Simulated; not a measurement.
# FH3MoO4: a spread of methods and bases, part 2 of 2

Gaussian basis; the settings change from run to run. The steps go on from the part before.

### 6 PBE0/def2-TZVPP

Set apart from the defaults: atoms shaken by 0.08 Å.

in.yaml reads:

```yaml
crystal:
  periodic: [false, false, false]
  atoms:
    - {symbol: O, position_ang: [-1.239443, 0.313186, -1.570821]}
    - {symbol: Mo, position_ang: [-0.196795, 0.026451, -0.352738]}
    - {symbol: O, position_ang: [1.744044, -0.445285, -0.763906]}
    - {symbol: O, position_ang: [-0.567925, -1.618935, 0.190473]}
    - {symbol: O, position_ang: [-1.089105, 0.511173, 1.071949]}
    - {symbol: F, position_ang: [0.728804, 1.600633, -0.300240]}
    - {symbol: H, position_ang: [2.181755, 0.164245, -0.734768]}
    - {symbol: H, position_ang: [-0.242929, -2.256342, 1.079326]}
    - {symbol: H, position_ang: [-0.830242, 1.757452, 1.479061]}
basis:
  gaussian: {orbitals: def2-TZVPP}
hamiltonian: {xc: {name: PBE0}}
output: {forces: true}
```

Launch:

```sh
$ dft run in.yaml --threads 4 --pin off --events-out ev --progress --plain --max-ram 11315MiB
```

The program printed:

```text
Functional definition: PBE0
  name "PBE0"
  cite "Adamo & Barone, J. Chem. Phys. 110, 6158 (1999) doi:10.1063/1.478522"
  cite "Perdew, Burke & Ernzerhof, Phys. Rev. Lett. 77, 3865 (1996) doi:10.1103/PhysRevLett.77.3865"
  parent pbe
  parameter a = 0.25
  parameter kappa = 0.804
  parameter beta = 0.06672455060314922
  exchange = (1 - a)*pbe_x(kappa = kappa, mu = beta*pi^2/3) + a*exact_x
  correlation = pbe_c(beta = beta)
1306 factors; their error is unknown
mean field evaluation 1: about -12780.2004 eV, gradient 1.2e2 eV
mean field evaluation 2: about -12579.9080 eV, gradient 3.4e2 eV
mean field evaluation 4: about -12799.9934 eV, gradient 4.3e1 eV
mean field evaluation 8: about -12803.1382 eV, gradient 5.6e-1 eV
mean field evaluation 16: about -12803.2416 eV, gradient 5.9e-3 eV
mean field -12803.24164534 eV, -470.5104521174 hartree, gradient 1.0e-5 eV, S^2 0.000000; 0 other end points of the search recorded, 0 dependent functions left out
the calculation of the forces begins
reference -12803.24169776 eV, -470.5104540438 hartree; 29, 29 occupied and 224, 224 virtual orbitals, 1306 factors
Total energy: -12803.24169776 eV, -470.5104540438 hartree
Atom 0 at    -1.239443     0.313186    -1.570821 Å, force    -1.016382     0.046617    -2.195504 eV/Å
Atom 1 at    -0.196795     0.026451    -0.352738 Å, force     4.679695    -1.221819    -2.593219 eV/Å
Atom 2 at     1.744044    -0.445285    -0.763906 Å, force   -15.855118   -19.814301    -0.680298 eV/Å
Atom 3 at    -0.567925    -1.618935     0.190473 Å, force     1.194220    -5.966890     4.330522 eV/Å
Atom 4 at    -1.089105     0.511173     1.071949 Å, force    -0.664894     7.753874     5.949011 eV/Å
Atom 5 at     0.728804     1.600633    -0.300240 Å, force     0.318916     2.343338     0.541079 eV/Å
Atom 6 at     2.181755     0.164245    -0.734768 Å, force    13.953648    19.391720     0.821822 eV/Å
Atom 7 at    -0.242929    -2.256342     1.079326 Å, force    -1.414933     3.062508    -4.240091 eV/Å
Atom 8 at    -0.830242     1.757452     1.479061 Å, force    -1.195152    -5.595047    -1.933322 eV/Å
Dipole moment:    -0.055323    -0.005291     0.825749 e Å
```

Wall time 4.2 s (4 threads of Arm Neoverse V2, shared host); peak memory 0.72 GiB.

Largest force 25.386 eV/Å, dipole 3.98 D.

### 7 CAM-B3LYP/ANO-RCC-VTZP

Set apart from the defaults: atoms shaken by 0.08 Å, D3(BJ) dispersion, high accuracy.

in.yaml reads:

```yaml
crystal:
  periodic: [false, false, false]
  atoms:
    - {symbol: O, position_ang: [-1.164891, 0.023699, -1.701943]}
    - {symbol: Mo, position_ang: [-0.046133, 0.126154, -0.282520]}
    - {symbol: O, position_ang: [1.482416, -0.398346, -0.788067]}
    - {symbol: O, position_ang: [-0.599250, -1.691285, 0.207146]}
    - {symbol: O, position_ang: [-1.068274, 0.730665, 1.274367]}
    - {symbol: F, position_ang: [0.635656, 1.795759, -0.226818]}
    - {symbol: H, position_ang: [2.123776, 0.186366, -0.933555]}
    - {symbol: H, position_ang: [-0.234292, -2.224490, 1.026661]}
    - {symbol: H, position_ang: [-0.817461, 1.820243, 1.326547]}
basis:
  gaussian: {orbitals: ANO-RCC-VTZP}
hamiltonian: {xc: {name: CAM-B3LYP}, dispersion: d3bj}
accuracy: high
```

Same command.

The program printed:

```text
Functional definition: CAM-B3LYP
  name "CAM-B3LYP"
  cite "Yanai, Tew & Handy, Chem. Phys. Lett. 393, 51 (2004) doi:10.1016/j.cplett.2004.06.011"
  cite "Iikura, Tsuneda, Yanai & Hirao, J. Chem. Phys. 115, 3540 (2001) doi:10.1063/1.1383587"
  cite "Becke, Phys. Rev. A 38, 3098 (1988) doi:10.1103/PhysRevA.38.3098"
  cite "Lee, Yang & Parr, Phys. Rev. B 37, 785 (1988) doi:10.1103/PhysRevB.37.785"
  cite "Vosko, Wilk & Nusair, Can. J. Phys. 58, 1200 (1980) doi:10.1139/p80-159"
  parameter alpha = 0.19
  parameter beta = 0.46
  parameter omega = 0.33/bohr
  parameter ac = 0.81
  # Exact exchange under (alpha + beta erf(omega r))/r, Becke's under what is left of 1/r.
  exchange = (1 - alpha - beta)*b88_x + beta*b88_x_sr(omega) + alpha*exact_x + beta*exact_x_lr(omega)
  correlation = (1 - ac)*vwn5_c + ac*lyp_c
5145 factors; integrals over basis functions are off by at most 4.4e-9 eV
749 factors; integrals over basis functions are off by at most 1.5e-9 eV
mean field evaluation 1: about -121109.1409 eV, gradient 1.3e2 eV
mean field evaluation 2: about -120824.1821 eV, gradient 4.2e2 eV
mean field evaluation 4: about -121130.4830 eV, gradient 5.5e1 eV
mean field evaluation 8: about -121135.4293 eV, gradient 7.4e-1 eV
mean field evaluation 16: about -121135.5958 eV, gradient 1.1e-2 eV
mean field evaluation 32: about -121135.5958 eV, gradient 4.2e-7 eV
mean field -121135.59575300 eV, -4451.6510352670 hartree, gradient 8.3e-8 eV, S^2 0.000000; 0 other end points of the search recorded, 0 dependent functions left out
reference -121135.59577738 eV, -4451.6510361629 hartree; 43, 43 occupied and 217, 217 virtual orbitals, 5145 factors
Total energy: -121135.76306514 eV, -4451.6571838746 hartree
Relativity: scalar
```

Wall time 2.1 min (4 threads of Arm Neoverse V2, shared host); peak memory 3.2 GiB.

### 8 CAM-B3LYP/def2-SVPD

Set apart from the defaults: multiplicity 3, restricted open-shell orbitals, finite nuclei, D4 dispersion.

in.yaml reads:

```yaml
crystal:
  periodic: [false, false, false]
  atoms:
    - {symbol: O, position_ang: [-1.151770, 0.156369, -1.667502]}
    - {symbol: Mo, position_ang: [-0.219404, -0.005260, -0.309582]}
    - {symbol: O, position_ang: [1.517883, -0.540073, -0.793601]}
    - {symbol: O, position_ang: [-0.630401, -1.716439, 0.262943]}
    - {symbol: O, position_ang: [-1.112093, 0.747566, 1.165150]}
    - {symbol: F, position_ang: [0.657007, 1.688694, -0.245778]}
    - {symbol: H, position_ang: [2.184668, 0.149138, -0.870874]}
    - {symbol: H, position_ang: [-0.280658, -2.174177, 1.032795]}
    - {symbol: H, position_ang: [-0.876734, 1.647882, 1.409349]}
basis:
  gaussian: {orbitals: def2-SVPD, nuclear_model: gaussian}
magnetization: {spin_polarized: false, initial_magnetization: 2}
hamiltonian: {xc: {name: CAM-B3LYP}, dispersion: d4}
```

Same command.

The program printed:

```text
Functional definition: CAM-B3LYP
  name "CAM-B3LYP"
  cite "Yanai, Tew & Handy, Chem. Phys. Lett. 393, 51 (2004) doi:10.1016/j.cplett.2004.06.011"
  cite "Iikura, Tsuneda, Yanai & Hirao, J. Chem. Phys. 115, 3540 (2001) doi:10.1063/1.1383587"
  cite "Becke, Phys. Rev. A 38, 3098 (1988) doi:10.1103/PhysRevA.38.3098"
  cite "Lee, Yang & Parr, Phys. Rev. B 37, 785 (1988) doi:10.1103/PhysRevB.37.785"
  cite "Vosko, Wilk & Nusair, Can. J. Phys. 58, 1200 (1980) doi:10.1139/p80-159"
  parameter alpha = 0.19
  parameter beta = 0.46
  parameter omega = 0.33/bohr
  parameter ac = 0.81
  # Exact exchange under (alpha + beta erf(omega r))/r, Becke's under what is left of 1/r.
  exchange = (1 - alpha - beta)*b88_x + beta*b88_x_sr(omega) + alpha*exact_x + beta*exact_x_lr(omega)
  correlation = (1 - ac)*vwn5_c + ac*lyp_c
1438 factors; their error is unknown
527 factors; integrals over basis functions are off by at most 1.6e-5 eV
mean field evaluation 1: about -12783.2742 eV, gradient 9.3e1 eV
mean field evaluation 2: about -12707.3599 eV, gradient 2.2e2 eV
mean field evaluation 4: about -12797.0696 eV, gradient 2.5e1 eV
mean field evaluation 8: about -12798.3162 eV, gradient 1.5e0 eV
mean field evaluation 16: about -12798.3659 eV, gradient 1.4e0 eV
mean field evaluation 32: about -12798.4054 eV, gradient 9.5e-5 eV
mean field evaluation 64: about -12798.0899 eV, gradient 7.9e0 eV
mean field -12798.40543424 eV, -470.3327246376 hartree, gradient 1.5e-5 eV, S^2 2.000000; 6 other end points of the search recorded, 0 dependent functions left out
reference -12798.40558225 eV, -470.3327300767 hartree; 30, 28 occupied and 143, 145 virtual orbitals, 1438 factors
Total energy: -12798.58128870 eV, -470.3391871697 hartree
```

Run time: 21 s. Hardware: 4 threads of Arm Neoverse V2, shared host; peak memory 1.1 GiB.

### 9 r2SCAN50/cc-pVTZ-DK

Changes to in.yaml since step 8:

```diff
@@ -13,4 +13,4 @@
 basis:
-  gaussian: {orbitals: def2-SVPD, nuclear_model: gaussian}
-magnetization: {spin_polarized: false, initial_magnetization: 2}
-hamiltonian: {xc: {name: CAM-B3LYP}, dispersion: d4}
+  gaussian: {orbitals: cc-pVTZ-DK}
+hamiltonian: {xc: {name: r2SCAN50}}
+output: {forces: true}
```

Launched as before.

The program printed:

```text
Functional definition: r2SCAN50
  name "r2SCAN50"
  cite "Bursch, Neugebauer, Ehlert & Grimme, J. Chem. Phys. 156, 134105 (2022) doi:10.1063/5.0086040"
  cite "Furness, Kaplan, Ning, Perdew & Sun, J. Phys. Chem. Lett. 11, 8208 (2020) doi:10.1021/acs.jpclett.0c02405"
  cite "Furness, Kaplan, Ning, Perdew & Sun, J. Phys. Chem. Lett. 11, 9248 (2020) doi:10.1021/acs.jpclett.0c03077"
  parent r2scan
  parameter a = 0.5
  parameter k0 = 0.174
  parameter k1 = 0.065
  parameter a1 = 4.9479
  exchange = (1 - a)*r2scan_x(k0 = k0, k1 = k1, a1 = a1) + a*exact_x
  correlation = r2scan_c
1932 factors; their error is unknown
mean field evaluation 1: about -121105.2445 eV, gradient 1.1e2 eV
mean field evaluation 2: about -121002.6793 eV, gradient 2.9e2 eV
mean field evaluation 4: about -121121.5396 eV, gradient 2.2e1 eV
mean field evaluation 8: about -121122.3512 eV, gradient 1.2e-1 eV
mean field evaluation 16: about -121123.1018 eV, gradient 4.9e-3 eV
mean field -121123.10181391 eV, -4451.1918914741 hartree, gradient 1.5e-5 eV, S^2 0.000000; 0 other end points of the search recorded, 0 dependent functions left out
the calculation of the forces begins
reference -121123.10183242 eV, -4451.1918921541 hartree; 43, 43 occupied and 226, 226 virtual orbitals, 1932 factors
Total energy: -121123.10183242 eV, -4451.1918921541 hartree
Relativity: scalar
Atom 0 at    -1.151770     0.156369    -1.667502 Å, force     1.069031    -0.191789     1.560530 eV/Å
Atom 1 at    -0.219404    -0.005260    -0.309582 Å, force    -0.647024     0.211957    -1.002951 eV/Å
Atom 2 at     1.517883    -0.540073    -0.793601 Å, force    -0.192871     0.610619     0.181825 eV/Å
Atom 3 at    -0.630401    -1.716439     0.262943 Å, force     0.413476     0.412514     0.284718 eV/Å
Atom 4 at    -1.112093     0.747566     1.165150 Å, force     0.504869     0.265833    -0.337981 eV/Å
Atom 5 at     0.657007     1.688694    -0.245778 Å, force    -0.290641    -0.600632     0.000475 eV/Å
Atom 6 at     2.184668     0.149138    -0.870874 Å, force    -0.501323    -0.431495     0.056874 eV/Å
Atom 7 at    -0.280658    -2.174177     1.032795 Å, force    -0.225223     0.336731    -0.523325 eV/Å
Atom 8 at    -0.876734     1.647882     1.409349 Å, force    -0.130293    -0.613737    -0.220165 eV/Å
Dipole moment:     0.342884    -0.105620     0.529565 e Å
```

It took 13 s on 4 threads of Arm Neoverse V2, shared host; peak memory 1.1 GiB.

Largest force 1.901 eV/Å, dipole 3.07 D.

### 10 The runs in one table

```csv
level,charge,multiplicity,geometry,functions,energy (eV),time
BHLYP/def2-SVPD,1,2,shaken,173,-12784.385,17 s
rPW86-PBE/cc-pVTZ-DK,0,1,relaxed,269,-121188.147,7 s
wB97X/STO-3G,-1,2,"shaken, point charge",55,-119359.864,6 s
rPW86-PBE/def2-TZVPD,1,2,shaken,267,-12825.035,51 s
PBE0/def2-TZVPP,0,1,shaken,253,-12803.242,4.2 s
CAM-B3LYP/ANO-RCC-VTZP,0,1,shaken,260,-121135.763,2.1 min
CAM-B3LYP/def2-SVPD,0,3,relaxed,173,-12798.581,21 s
r2SCAN50/cc-pVTZ-DK,0,1,relaxed,269,-121123.102,13 s
```

### 11 What came out

This closing draws on all 2 parts.

| quantity | value |
| --- | --- |
| runs | 8 |
| quickest | PBE0/def2-TZVPP, 4.2 s |
| slowest | CAM-B3LYP/ANO-RCC-VTZP, 2.1 min |
| spread of total energies, same state and geometry | 65.0 eV |

**Reading.** CAM-B3LYP/ANO-RCC-VTZP took 29 times as long as PBE0/def2-TZVPP. The jobs differ in tasks and options as well as level. The totals spread over 65 eV; they can't be compared across methods or bases. At the PBE0-D4/def2-TZVP geometry and in the same state, the sound runs without point charges leave forces up to 1.90 eV/Å (r2SCAN50/cc-pVTZ-DK), against 25.4 eV/Å where the atoms were moved.
